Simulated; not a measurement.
# InSb3: a test of stability by relaxation, part 3 of 3

Aim: for InSb3, relax the cell and break the symmetry and see whether a relaxation comes back.

DFT PBE+D3(BJ), scalar-relativistic, plane waves, PAW.

## (9) Relaxing from there

Contents of input.yaml:

```yaml
crystal:
  lattice:
    - [4.7333130259, 0.0, 0.0]
    - [0.0, 4.7333130259, 0.0]
    - [0.0, 0.0, 4.7333130259]
  atoms:
    - { symbol: In, position: [0.0106610934, -0.0133821738, 0.0072188239] }
    - { symbol: Sb, position: [0.4967518187, -0.0070425177, 0.5167854383] }
    - { symbol: Sb, position: [0.0071831489, 0.5094041617, 0.4941768553] }
    - { symbol: Sb, position: [0.485403939, 0.5110205298, -0.0181811175] }
basis:
  ecutwfc: 420
kpoints:
  mp_grid: { grid: [8, 8, 8] }
hamiltonian:
  xc: pbe
  dispersion: d3bj
scf:
  occupations: { method: gaussian, width: 0.15 }
output:
  forces: true
  stress: true
  eigenvalues: true
relax:
  adjacent_minimum: "off"
  f_tol: 0.01
  max_steps: 80
  cell: { stress_tol: 0.1 }
```

The run is started by

```bash
dft run input.yaml --threads 2 --pin off --max-ram 5120MiB --backend cpu --events-out ev --progress --plain --runs-dir out
```

What it wrote:

```text
Warning: RAYON_NUM_THREADS=2 ignored (pool sized by the plan → 2); use --threads N
Engine: dft, x86_64-unknown-linux-gnu
Pseudopotentials: kind: paw
Pseudopotential: In, paw, valence charge 13, recommended cutoff 420 eV (normal), In.paw
Pseudopotential: Sb, paw, valence charge 15, recommended cutoff 420 eV (normal), Sb.paw
Functional definition: PBE
  parameter kappa = 0.804
  parameter beta = 0.06672455060314922
  exchange = pbe_x(kappa = kappa, mu = beta*pi^2/3)
  correlation = pbe_c(beta = beta)
Crystal: 4 atoms, lattice volume = 106.046 Å³
Basis set: ecut = 420 eV, 2103 PW (Γ), exchange–correlation on 64×64×64 points (8 copies of the dense FFT grid, shifted against one another)
Bands: 35, of which v1, the nominal top of the filled ones, is band 29 counted from 1 (28 counted from 0)
Symmetry: 1 space group operations
Space group: P1 (ITA 1), of the structure as read, at distance tolerance 4.7e-5 Å
k-points: 260 of 512 (time reversal used)
Non-local potential: In, projectors of the file, l = 0: 2, l = 1: 2, l = 2: 2, l = 3: 2
Non-local potential: Sb, projectors of the file, l = 0: 2, l = 1: 2, l = 2: 2, l = 3: 2
PAW form: soft (Blöchl's): semilocal exchange-correlation on the pseudo side does not see the compensation charge
PAW one-centre angular grid: In, 590 points (default); XC on 64 Gauss nodes
PAW one-centre angular grid: Sb, 590 points (default); XC on 64 Gauss nodes
Initial density: superposition of atomic densities (neutral atoms: chi_scale 0, normalization atom), corrected by the library's trained network
Initial wavefunctions: pseudopotential atomic-orbital guess
Functional: x = pbe(κ = 0.804, μ = 0.2195149727645171), c = pbe(β = 0.06672455060314922)
SCF iter   1: F=—  HF=-25052.409522 eV  |F-HF|=—  |Δ(HF+E_count)|=         —  Δρ=1.35e-3  dr2=4.92e-3  ethr=1.77e-3  ⟨swp⟩=6.5  Hψ=36842  notcnv=0
preconditioner: auto → Kerker (q_TF=auto, 2.467 Å⁻¹)  [metal: Δε(μ)=0.011 eV  Ē_g=10.884 eV  σ=0.150 eV  W_gap=0.04  n_scr=26 (ndim 8)  ℏωp=19.1 eV  f_vac=0.000  D(μ)=1.89/eV (n_scr^D=6)]
SCF iter   2: F=—  HF=-25052.405862 eV  |F-HF|=—  |Δ(HF+E_count)|=   3.66e-3  Δρ=9.23e-4  dr2=1.99e-3  ethr=8.48e-6  ⟨swp⟩=2.0  Hψ=18629  notcnv=0
SCF iter   3: F=—  HF=-25052.405531 eV  |F-HF|=—  |Δ(HF+E_count)|=   3.31e-4  Δρ=3.93e-4  dr2=4.38e-4  ethr=3.43e-6  ⟨swp⟩=2.9  Hψ=15601  notcnv=0
SCF iter   4: F=—  HF=-25052.405422 eV  |F-HF|=—  |Δ(HF+E_count)|=   1.09e-4  Δρ=2.26e-4  dr2=3.37e-5  ethr=7.55e-7  ⟨swp⟩=2.0  Hψ=10616  notcnv=0
SCF iter   5: F=—  HF=-25052.405417 eV  |F-HF|=—  |Δ(HF+E_count)|=   5.61e-6  Δρ=5.49e-5  dr2=1.76e-6  ethr=5.82e-8  ⟨swp⟩=2.0  Hψ=16460  notcnv=0
SCF iter   6: F=-25052.405416 eV  HF=-25052.405417 eV  |F-HF|=5.50e-8  |Δ(HF+E_count)|=   2.50e-7  Δρ=1.14e-5  dr2=9.14e-8  ethr=1.72e-10  ⟨swp⟩=7.4  Hψ=45374  notcnv=0
SCF 1 converged in 6 iterations: F = -25052.405416 eV  dr2 = 9.14e-8
relax step   1: F+E_penalty+E_count = -25052.40541647 eV  Δ(F+E_penalty+E_count) = +0.000e0 eV  max|allowed force component| = 2.819e-1 eV/Å  Δτ_max = 0.0000 Å  P = +0.482 GPa  Ω = 106.046 Å³  (6 SCF iters, dr2 threshold 1.00e-7 eV, accepted)
[... from here on, the SCF cycles and remarks between the steps are left out ...]
relax step   2: F+E_penalty+E_count = -25052.44413751 eV  Δ(F+E_penalty+E_count) = -3.872e-2 eV  max|allowed force component| = 4.621e-2 eV/Å  Δτ_max = 0.0767 Å  P = -0.340 GPa  Ω = 106.989 Å³  energy of the carried Pulay correction = -2.341e-4 eV  (5 SCF iters, dr2 threshold 4.00e-7 eV, accepted)
relax step   3: F+E_penalty+E_count = -25052.44654241 eV  Δ(F+E_penalty+E_count) = -2.405e-3 eV  max|allowed force component| = 1.049e-2 eV/Å  Δτ_max = 0.0199 Å  P = +0.199 GPa  Ω = 105.946 Å³  energy of the carried Pulay correction = +2.504e-5 eV  (4 SCF iters, dr2 threshold 4.00e-7 eV, accepted)
relax step   4: F+E_penalty+E_count = -25052.44828688 eV  Δ(F+E_penalty+E_count) = -1.744e-3 eV  max|allowed force component| = 8.887e-3 eV/Å  Δτ_max = 0.0023 Å  P = -0.047 GPa  Ω = 106.372 Å³  energy of the carried Pulay correction = -8.101e-5 eV  (4 SCF iters, dr2 threshold 4.00e-7 eV, accepted)
relax step   5: F+E_penalty+E_count = -25052.45851768 eV  Δ(F+E_penalty+E_count) = -1.023e-2 eV  max|allowed force component| = 5.350e-2 eV/Å  Δτ_max = 0.0159 Å  P = -0.755 GPa  Ω = 107.596 Å³  energy of the carried Pulay correction = -3.837e-4 eV  (6 SCF iters, dr2 threshold 1.66e-7 eV, accepted)
relax step   6: F+E_penalty+E_count = -25052.48774262 eV  Δ(F+E_penalty+E_count) = -2.922e-2 eV  max|allowed force component| = 1.174e-1 eV/Å  Δτ_max = 0.0954 Å  P = +0.561 GPa  Ω = 105.733 Å³  energy of the carried Pulay correction = +7.818e-5 eV  (6 SCF iters, dr2 threshold 4.00e-7 eV, accepted)
relax step   7: F+E_penalty+E_count = -25052.55712516 eV  Δ(F+E_penalty+E_count) = -6.938e-2 eV  max|allowed force component| = 3.257e-1 eV/Å  Δτ_max = 0.1943 Å  P = +2.441 GPa  Ω = 104.279 Å³  energy of the carried Pulay correction = +4.444e-4 eV  (6 SCF iters, dr2 threshold 4.00e-7 eV, accepted)
relax step   8: F+E_penalty+E_count = -25052.67636154 eV  Δ(F+E_penalty+E_count) = -1.192e-1 eV  max|allowed force component| = 1.967e-1 eV/Å  Δτ_max = 0.1934 Å  P = +2.511 GPa  Ω = 105.574 Å³  energy of the carried Pulay correction = +1.181e-4 eV  (6 SCF iters, dr2 threshold 4.00e-7 eV, accepted)
relax step   9: F+E_penalty+E_count = -25052.74770312 eV  Δ(F+E_penalty+E_count) = -7.134e-2 eV  max|allowed force component| = 2.571e-1 eV/Å  Δτ_max = 0.1642 Å  P = -0.116 GPa  Ω = 110.582 Å³  energy of the carried Pulay correction = -1.107e-3 eV  (6 SCF iters, dr2 threshold 4.00e-7 eV, accepted)
relax step  10: F+E_penalty+E_count = -25052.77644473 eV  Δ(F+E_penalty+E_count) = -2.874e-2 eV  max|allowed force component| = 2.578e-1 eV/Å  Δτ_max = 0.1945 Å  P = -0.595 GPa  Ω = 111.812 Å³  energy of the carried Pulay correction = -1.400e-3 eV  (7 SCF iters, dr2 threshold 4.00e-7 eV, accepted)
relax step  11: F+E_penalty+E_count = -25052.76927878 eV  Δ(F+E_penalty+E_count) = +7.166e-3 eV  max|allowed force component| = 3.134e-1 eV/Å  Δτ_max = 0.1144 Å  P = -0.195 GPa  Ω = 109.548 Å³  energy of the carried Pulay correction = -8.591e-4 eV  (6 SCF iters, dr2 threshold 4.00e-7 eV, rejected (line search))
relax step  12: F+E_penalty+E_count = -25052.81198860 eV  Δ(F+E_penalty+E_count) = -3.554e-2 eV  max|allowed force component| = 2.524e-1 eV/Å  Δτ_max = 0.0957 Å  P = +0.121 GPa  Ω = 110.041 Å³  energy of the carried Pulay correction = -9.778e-4 eV  (10 SCF iters, accepted)
relax step  13: F+E_penalty+E_count = -25052.84444649 eV  Δ(F+E_penalty+E_count) = -3.246e-2 eV  max|allowed force component| = 9.156e-2 eV/Å  Δτ_max = 0.0952 Å  P = -0.212 GPa  Ω = 110.159 Å³  energy of the carried Pulay correction = -1.006e-3 eV  (6 SCF iters, dr2 threshold 4.00e-7 eV, accepted)
relax step  14: F+E_penalty+E_count = -25052.85717902 eV  Δ(F+E_penalty+E_count) = -1.273e-2 eV  max|allowed force component| = 3.925e-2 eV/Å  Δτ_max = 0.1500 Å  P = +0.358 GPa  Ω = 109.399 Å³  energy of the carried Pulay correction = -8.232e-4 eV  (6 SCF iters, dr2 threshold 4.00e-7 eV, accepted)
relax step  15: F+E_penalty+E_count = -25052.85791020 eV  Δ(F+E_penalty+E_count) = -7.312e-4 eV  max|allowed force component| = 6.833e-2 eV/Å  Δτ_max = 0.0578 Å  P = +0.067 GPa  Ω = 110.566 Å³  energy of the carried Pulay correction = -1.104e-3 eV  (6 SCF iters, dr2 threshold 4.00e-7 eV, accepted)
relax step  16: F+E_penalty+E_count = -25052.86065380 eV  Δ(F+E_penalty+E_count) = -2.744e-3 eV  max|allowed force component| = 1.479e-2 eV/Å  Δτ_max = 0.0405 Å  P = -0.202 GPa  Ω = 110.610 Å³  energy of the carried Pulay correction = -1.114e-3 eV  (6 SCF iters, dr2 threshold 2.92e-7 eV, accepted)
relax step  17: F+E_penalty+E_count = -25052.86122087 eV  Δ(F+E_penalty+E_count) = -5.671e-4 eV  max|allowed force component| = 1.159e-2 eV/Å  Δτ_max = 0.0220 Å  P = -0.209 GPa  Ω = 110.681 Å³  energy of the carried Pulay correction = -1.131e-3 eV  (4 SCF iters, dr2 threshold 2.50e-7 eV, accepted)
relax step  18: F+E_penalty+E_count = -25052.86189767 eV  Δ(F+E_penalty+E_count) = -6.768e-4 eV  max|allowed force component| = 8.422e-3 eV/Å  Δτ_max = 0.0312 Å  P = +0.008 GPa  Ω = 110.359 Å³  energy of the carried Pulay correction = -1.054e-3 eV  (5 SCF iters, dr2 threshold 1.93e-7 eV, accepted)
relax step  19: F+E_penalty+E_count = -25052.86222671 eV  Δ(F+E_penalty+E_count) = -3.290e-4 eV  max|allowed force component| = 1.406e-2 eV/Å  Δτ_max = 0.0459 Å  P = +0.029 GPa  Ω = 110.366 Å³  energy of the carried Pulay correction = -1.056e-3 eV  (9 SCF iters, accepted)
relax step  20: F+E_penalty+E_count = -25052.86239606 eV  Δ(F+E_penalty+E_count) = -1.693e-4 eV  max|allowed force component| = 1.315e-2 eV/Å  Δτ_max = 0.0273 Å  P = +0.043 GPa  Ω = 110.370 Å³  energy of the carried Pulay correction = -1.057e-3 eV  (7 SCF iters, dr2 threshold 1.24e-8 eV, accepted)
relax step  21: F+E_penalty+E_count = -25052.86246158 eV  Δ(F+E_penalty+E_count) = -6.552e-5 eV  max|allowed force component| = 3.262e-3 eV/Å  Δτ_max = 0.0124 Å  P = +0.013 GPa  Ω = 110.404 Å³  energy of the carried Pulay correction = -1.065e-3 eV  (6 SCF iters, dr2 threshold 1.08e-8 eV, accepted)
relax step  22: F+E_penalty+E_count = -25052.86246553 eV  Δ(F+E_penalty+E_count) = -3.957e-6 eV  max|allowed force component| = 6.324e-3 eV/Å  Δτ_max = 0.0130 Å  P = +0.000 GPa  Ω = 110.428 Å³  energy of the carried Pulay correction = -1.071e-3 eV  (8 SCF iters, accepted)
relax step  23: F+E_penalty+E_count = -25052.94005855 eV  Δ(F+E_penalty+E_count) = -7.759e-2 eV  max|allowed force component| = 6.248e-3 eV/Å  Δτ_max = 0.0000 Å  P = +1.185 GPa  Ω = 110.428 Å³  stress off target by 3.27e0 GPa  SCF on the basis re-selected at this cell (its energy is not comparable with the rows above)  (7 SCF iters)
relax step  24: F+E_penalty+E_count = -25052.96852338 eV  Δ(F+E_penalty+E_count) = -2.846e-2 eV  max|allowed force component| = 5.542e-2 eV/Å  Δτ_max = 0.1085 Å  P = +0.649 GPa  Ω = 111.789 Å³  energy of the carried Pulay correction = -3.302e-4 eV  (6 SCF iters, dr2 threshold 4.00e-7 eV, accepted)
relax step  25: F+E_penalty+E_count = -25052.99208626 eV  Δ(F+E_penalty+E_count) = -2.356e-2 eV  max|allowed force component| = 4.368e-2 eV/Å  Δτ_max = 0.1631 Å  P = -0.191 GPa  Ω = 113.515 Å³  energy of the carried Pulay correction = -7.410e-4 eV  (6 SCF iters, dr2 threshold 4.00e-7 eV, accepted)
relax step  26: F+E_penalty+E_count = -25052.99012435 eV  Δ(F+E_penalty+E_count) = +1.962e-3 eV  max|allowed force component| = 4.231e-2 eV/Å  Δτ_max = 0.1943 Å  P = -0.102 GPa  Ω = 113.674 Å³  energy of the carried Pulay correction = -7.791e-4 eV  (6 SCF iters, dr2 threshold 4.00e-7 eV, rejected (line search))
relax step  27: F+E_penalty+E_count = -25052.99945172 eV  Δ(F+E_penalty+E_count) = -7.365e-3 eV  max|allowed force component| = 3.045e-2 eV/Å  Δτ_max = 0.0932 Å  P = -0.030 GPa  Ω = 113.408 Å³  energy of the carried Pulay correction = -7.162e-4 eV  (10 SCF iters, accepted)
relax step  28: F+E_penalty+E_count = -25053.00083709 eV  Δ(F+E_penalty+E_count) = -1.385e-3 eV  max|allowed force component| = 1.250e-2 eV/Å  Δτ_max = 0.0975 Å  P = -0.043 GPa  Ω = 113.468 Å³  energy of the carried Pulay correction = -7.305e-4 eV  (6 SCF iters, dr2 threshold 5.79e-8 eV, accepted)
relax step  29: F+E_penalty+E_count = -25053.00147582 eV  Δ(F+E_penalty+E_count) = -6.387e-4 eV  max|allowed force component| = 4.785e-2 eV/Å  Δτ_max = 0.0191 Å  P = -0.154 GPa  Ω = 113.837 Å³  energy of the carried Pulay correction = -8.173e-4 eV  (5 SCF iters, dr2 threshold 4.00e-7 eV, accepted)
relax step  30: F+E_penalty+E_count = -25053.00282292 eV  Δ(F+E_penalty+E_count) = -1.347e-3 eV  max|allowed force component| = 5.283e-2 eV/Å  Δτ_max = 0.0299 Å  P = -0.038 GPa  Ω = 113.580 Å³  energy of the carried Pulay correction = -7.566e-4 eV  (5 SCF iters, dr2 threshold 4.00e-7 eV, accepted)
relax step  31: F+E_penalty+E_count = -25053.00674564 eV  Δ(F+E_penalty+E_count) = -3.923e-3 eV  max|allowed force component| = 1.111e-1 eV/Å  Δτ_max = 0.0329 Å  P = -0.171 GPa  Ω = 114.061 Å³  energy of the carried Pulay correction = -8.706e-4 eV  (6 SCF iters, dr2 threshold 1.74e-7 eV, accepted)
relax step  32: F+E_penalty+E_count = -25052.99006004 eV  Δ(F+E_penalty+E_count) = +1.669e-2 eV  max|allowed force component| = 3.966e-1 eV/Å  Δτ_max = 0.0651 Å  P = +0.836 GPa  Ω = 113.245 Å³  energy of the carried Pulay correction = -6.777e-4 eV  (6 SCF iters, dr2 threshold 4.00e-7 eV, rejected (line search))
relax step  33: F+E_penalty+E_count = -25053.01097059 eV  Δ(F+E_penalty+E_count) = -4.225e-3 eV  max|allowed force component| = 3.282e-2 eV/Å  Δτ_max = 0.0325 Å  P = +0.042 GPa  Ω = 114.324 Å³  energy of the carried Pulay correction = -9.325e-4 eV  (9 SCF iters, accepted)
relax step  34: F+E_penalty+E_count = -25053.01073797 eV  Δ(F+E_penalty+E_count) = +2.326e-4 eV  max|allowed force component| = 7.062e-3 eV/Å  Δτ_max = 0.0603 Å  P = +0.053 GPa  Ω = 114.225 Å³  energy of the carried Pulay correction = -9.083e-4 eV  (6 SCF iters, dr2 threshold 6.73e-8 eV, rejected (line search))
relax step  35: F+E_penalty+E_count = -25053.01141420 eV  Δ(F+E_penalty+E_count) = -4.436e-4 eV  max|allowed force component| = 3.037e-3 eV/Å  Δτ_max = 0.0169 Å  P = +0.002 GPa  Ω = 114.323 Å³  energy of the carried Pulay correction = -9.319e-4 eV  (9 SCF iters, accepted)
relax step  36: F+E_penalty+E_count = -25053.01222404 eV  Δ(F+E_penalty+E_count) = -8.098e-4 eV  max|allowed force component| = 3.053e-3 eV/Å  Δτ_max = 0.0000 Å  P = -0.002 GPa  Ω = 114.323 Å³  stress off target by 4.25e-2 GPa  SCF on the basis re-selected at this cell (its energy is not comparable with the rows above)  (5 SCF iters)
basis re-selected at this cell: Δ(F+E_penalty+E_count) = -8.098e-4 eV, ΔP = -0.005 GPa vs the last step (what re-selecting the basis moved, of the pressure what is left beyond the Pulay correction that the steps carried, after the strain that the cell walked since its last selection, with what the two solves' SCF thresholds leave and, on support functions, any second-order correction that the steps lacked; it is no measure of the basis error at this ecutwfc). The dense FFT grid was sized anew with the basis: this SCF ran on 30×45×30 points, the steps before it on 30×40×30, so part of this shift can come from that change (see relax.cell in the input reference). This SCF's stress stands 4.25e-2 GPa from its target on what of the cell is left free (relax.cell.stress_tol is 1.00e-1 GPa) and its largest allowed force component is 3.05e-3 eV/Å (relax.f_tol is 1.00e-2 eV/Å): within both
SCF converged after 5 iterations
Free energy (F): -25053.012224 eV
Harris-Foulkes:  -25053.012224 eV  (|F-HF|=2.18e-11)
Internal energy: -25052.995674 eV  (E = F + TS)
E sigma→0 (E₀):  -25053.003949 eV
Entropy (-TS):   -0.016550 eV (-4.137 meV/atom)
Fermi energy:    10.043891 eV
--- Per-component energies (eV) ---
  E_band       = -516.850515
  E_kinetic    = 864.168615
  E_local      = -5817.234024  (includes V_loc(G=0)·N_el)
  E_nonlocal   = 1453.812583
  E_hartree    = 2578.709792
  E_xc         = -631.297860
  E_vxc        = -388.942132  (∫ρ·V_xc dr)
  E_paw        = -17880.541939  (= ΣΔE_a)
  E_vpaw       = -1786.074847  (= ΣTr[D̂ρ^β])
  E_aug_tail   = 0.000021  (compensation charges beyond the density's cutoff)
  E_ewald      = -5618.815202
  E_disp       = -1.797659  (pairwise vdW)
  E_smearing   = -0.016550  (= −TS)
  E_closure    = -0.000000  (closes the sum)
  Σ components = -25053.012224   (vs F -25053.012224, Δ=0.00e0)
--- Forces (eV/Å), atoms counted from 1 ---
  atom   1  In    -0.00219592    -0.00181734    -0.00114853
  atom   2  Sb     0.00203570     0.00017474     0.00047410
  atom   3  Sb    -0.00018046     0.00116063     0.00305348
  atom   4  Sb     0.00034071     0.00048194    -0.00237906
  max |Σ_I F_I| component: 2.95e-8 eV/Å
--- Stress (GPa, compression-positive) ---
       -0.030268       0.003597      -0.006271
        0.003597       0.041613      -0.006214
       -0.006271      -0.006214      -0.018257
  P = ⅓ Tr σ = -0.0023 GPa (-0.023 kbar)
--- Band table (eV; the first three rows and the last of 260) ---
  k-point 0: bands = ["-19.1348", "-19.0639", "-19.0491", "-19.0178", "-19.0122", "-18.8944", "-18.8599", "-18.8581", "-18.8470", "-18.8183", "-18.6727", "-18.6712", "-18.6710", "-18.6466", "-18.6377", "-4.4741", "-4.3933", "-4.3889", "-4.3590", "-4.3585", "-2.0774", "0.9222", "3.7361", "5.0017", "6.8966", "6.9287", "8.6472", "9.3311", "9.4295", "9.4519", "12.4795", "14.1783", "14.1939", "14.2906", "15.6881"]
[... 3 lines left out ...]
--- Relaxed structure (34 steps of the walk, 30 accepted, 2 SCFs on fresh bases) ---
  F+E_penalty+E_count = -25053.01222404 eV   max|allowed force component| = 3.053e-3 eV/Å   (the final SCF, on the basis selected at the relaxed cell)
  cell:  # Å, volume = 114.3227 Å³
    - [4.316506257107253, -0.03624270210620395, -0.0018319488089848443]
    - [-0.03624270210620395, 6.156986229758406, 0.0038837907838766943]
    - [-0.0018319488089848443, 0.0038837907838766943, 4.301833841848206]
  atoms:
    - { symbol: In, position: [-0.008190971030138555, 0.004861037064653032, 0.25086630694777956] }
    - { symbol: Sb, position: [0.4966490888963346, -0.013764629696603095, 0.7503024160202332] }
    - { symbol: Sb, position: [0.023482420002552518, 0.49393665369424566, 0.2480095133584836] }
    - { symbol: Sb, position: [0.4880594621312518, 0.5149669389377046, -0.24917823632649658] }
```

Wall time 12 min (2 threads of Intel Xeon 6975P-C (Granite Rapids), shared host); peak memory 1.1 GiB.

Step by step:

| step | E - E(step 1) (eV/cell) | largest force component (eV/Å) | pressure (GPa) | volume (Å³) |
| --- | --- | --- | --- | --- |
| 1 | 0.0000 | 0.2819 | 0.48 | 106.05 |
| 2 | -0.0387 | 0.0462 | -0.34 | 106.99 |
| 3 | -0.0411 | 0.0105 | 0.20 | 105.95 |
| 4 | -0.0429 | 0.0089 | -0.05 | 106.37 |
| 5 | -0.0531 | 0.0535 | -0.76 | 107.60 |
| 6 | -0.0823 | 0.1174 | 0.56 | 105.73 |
| 7 | -0.1517 | 0.3257 | 2.44 | 104.28 |
| 8 | -0.2709 | 0.1967 | 2.51 | 105.57 |
| 9 | -0.3423 | 0.2571 | -0.12 | 110.58 |
| 10 | -0.3710 | 0.2578 | -0.59 | 111.81 |
| 11 | -0.3639 | 0.3134 | -0.20 | 109.55 |
| 12 | -0.4066 | 0.2524 | 0.12 | 110.04 |
| 13 | -0.4390 | 0.0916 | -0.21 | 110.16 |
| 14 | -0.4518 | 0.0392 | 0.36 | 109.40 |
| 15 | -0.4525 | 0.0683 | 0.07 | 110.57 |
| 16 | -0.4552 | 0.0148 | -0.20 | 110.61 |
| 17 | -0.4558 | 0.0116 | -0.21 | 110.68 |
| 18 | -0.4565 | 0.0084 | 0.01 | 110.36 |
| 19 | -0.4568 | 0.0141 | 0.03 | 110.37 |
| 20 | -0.4570 | 0.0132 | 0.04 | 110.37 |
| 21 | -0.4570 | 0.0033 | 0.01 | 110.40 |
| 22 | -0.4570 | 0.0063 | 0.00 | 110.43 |
| 23 | -0.5346 | 0.0062 | 1.19 | 110.43 |
| 24 | -0.5631 | 0.0554 | 0.65 | 111.79 |
| 25 | -0.5867 | 0.0437 | -0.19 | 113.52 |
| 26 | -0.5847 | 0.0423 | -0.10 | 113.67 |
| 27 | -0.5940 | 0.0304 | -0.03 | 113.41 |
| 28 | -0.5954 | 0.0125 | -0.04 | 113.47 |
| 29 | -0.5961 | 0.0479 | -0.15 | 113.84 |
| 30 | -0.5974 | 0.0528 | -0.04 | 113.58 |
| 31 | -0.6013 | 0.1111 | -0.17 | 114.06 |
| 32 | -0.5846 | 0.3966 | 0.84 | 113.24 |
| 33 | -0.6056 | 0.0328 | 0.04 | 114.32 |
| 34 | -0.6053 | 0.0071 | 0.05 | 114.23 |
| 35 | -0.6060 | 0.0030 | 0.00 | 114.32 |
| 36 | -0.6068 | 0.0031 | 0.00 | 114.32 |

Step 1 is the start. Steps 23, 36 each repeat the geometry before them on a plane-wave basis chosen anew, so the energy can jump there without any move. Steps 11, 26, 32, 34 were tried and not accepted.

|  | before | after | change |
| --- | --- | --- | --- |
| a (Å) | 4.733 | 4.317 | -8.8 % |
| b (Å) | 4.733 | 6.157 | +30.1 % |
| c (Å) | 4.733 | 4.302 | -9.1 % |
| α (°) | 90.00 | 89.91 | -0.1 % |
| β (°) | 90.00 | 90.05 | +0.1 % |
| γ (°) | 90.00 | 90.82 | +0.9 % |
| volume (Å³/atom) | 26.51 | 28.58 | +7.8 % |
| shortest distance (Å) | 3.170 | 2.901 | -8.5 % |
| space group (0.01 Å) | P1 | P1 | same |

## (10) Summary of results

What follows sums up all 3 parts. 

| quantity | value |
| --- | --- |
| relaxed cell | a = 4.733 Å, b = 4.733 Å, c = 4.733 Å, α = 90.00°, β = 90.00°, γ = 90.00° |
| space group (0.01 Å) | Pm-3m (No. 221) |
| volume | 26.51 Å³/atom |
| cost of the disturbance | 10.3 meV/atom |
| end of the relaxation, from the reference | -141.4 meV/atom |
| final space group | Pm (tolerance 0.05 Å; reference Pm-3m) |
| volume change | +7.80 % |
| step 4, run with mp_grid.grid [7, 7, 7] (against step 3) | +9.5 meV/atom |
| step 6, run with preconditioner resta (against step 5) | 0.0 meV/atom |

In words: Spin-orbit coupling is left out for Sb.
